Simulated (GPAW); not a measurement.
Write an ASE script for GPAW 26.7.0 that does the following.

* Task: relaxation of cell and atoms
* Functional: PBEsol
* Dispersion: D3(BJ)+ATM
* Potentials or basis: PAW data sets generated in the run's folder for this functional
* Cutoff: 600 eV
* Basis: pw
* k mesh: 6 × 6 × 6
* Occupations: fermi-dirac, width 0.05 eV
* Spin: no spin polarisation
* Maxiter: 150
* Optimizer: BFGS
* Fmax: 0.02 eV/Å
* Max steps: 60
* Convergence: density=1e-05 forces=0.0001

Crystal: SnTe3.

```xyz
4
Lattice="0.0000 3.8612 3.8612 3.8612 0.0000 3.8612 3.8612 3.8612 0.0000" Properties=species:S:1:pos:R:3 pbc="T T T"
Te    3.8612    3.8612    3.8612
Te    5.7918    5.7918    5.7918
Te    1.9306    1.9306    1.9306
Sn    0.0000    0.0000    0.0000
```

The cell comes from a database or a generator and needn't be the stable form of this composition.

The input as run:

run.py

```python
from ase import Atoms
from ase.calculators.mixing import SumCalculator
from ase.filters import FrechetCellFilter
from ase.io import write
from ase.optimize import BFGS
from dftd3.ase import DFTD3
from gpaw import GPAW, PW, setup_paths

setup_paths.insert(0, '.')

atoms = Atoms(['Te', 'Te', 'Te', 'Sn'],
              cell=[[0.0, 3.861219, 3.861219],
                    [3.861219, 0.0, 3.861219],
                    [3.861219, 3.861219, 0.0]],
              scaled_positions=[[0.5, 0.5, 0.5],
                                [0.75, 0.75, 0.75],
                                [0.25, 0.25, 0.25],
                                [0.0, 0.0, 0.0]],
              pbc=True)

calc = GPAW(mode=PW(600),
            xc='PBEsol',
            kpts={'size': (6, 6, 6), 'gamma': True},
            occupations={'name': 'fermi-dirac', 'width': 0.05},
            nbands=28,
            convergence={'density': 1e-05, 'forces': 0.0001},
            maxiter=150,
            txt='gpaw.txt')
atoms.calc = SumCalculator([calc, DFTD3(damping='d3bj', params_tweaks=dict(method='pbesol', atm=True))])
opt = BFGS(FrechetCellFilter(atoms), trajectory='relax.traj', logfile='-')
done = opt.run(fmax=0.02, steps=60)
calc.write('gs.gpw')
write('result.traj', atoms)
print('Converged:', done)
print('Cell:', atoms.cell.cellpar().round(4))
print('Volume:', round(atoms.get_volume(), 4))
print(atoms.get_scaled_positions().round(5))
```

Potentials or basis: PAW data sets generated in the run's folder for this functional, pw.

Launch:

```sh
$ gpaw-setup -f PBEsol Sn Te
$ OMP_NUM_THREADS=1 python run.py
```

Results of the run:

| Property | Result |
| --- | --- |
| Relaxed volume | 25.73 Å³/atom |
| Relaxed cell | a = 5.260 Å, b = 5.260 Å, c = 5.260 Å, α = 60.00°, β = 60.00°, γ = 60.00° |
| Space group after relaxing (to 0.05 Å) | Fm-3m (No. 225) |
| Energy gained by relaxing | 57.9 meV/atom |
| Ionic steps | 5 |
| Pressure after relaxing | 0.0 GPa |
| Band gap on the k mesh | none (metal or under the smearing width) |
| Dispersion energy per atom | -0.475 eV |

Caveat: the real-space grid changes only in steps as the cell moves; pairwise dispersion overbinds metals, which lowers pressure and volume.

Wall time 2.7 min on 1 thread of Arm Neoverse V1 (shared host), peak memory 0.26 GiB.
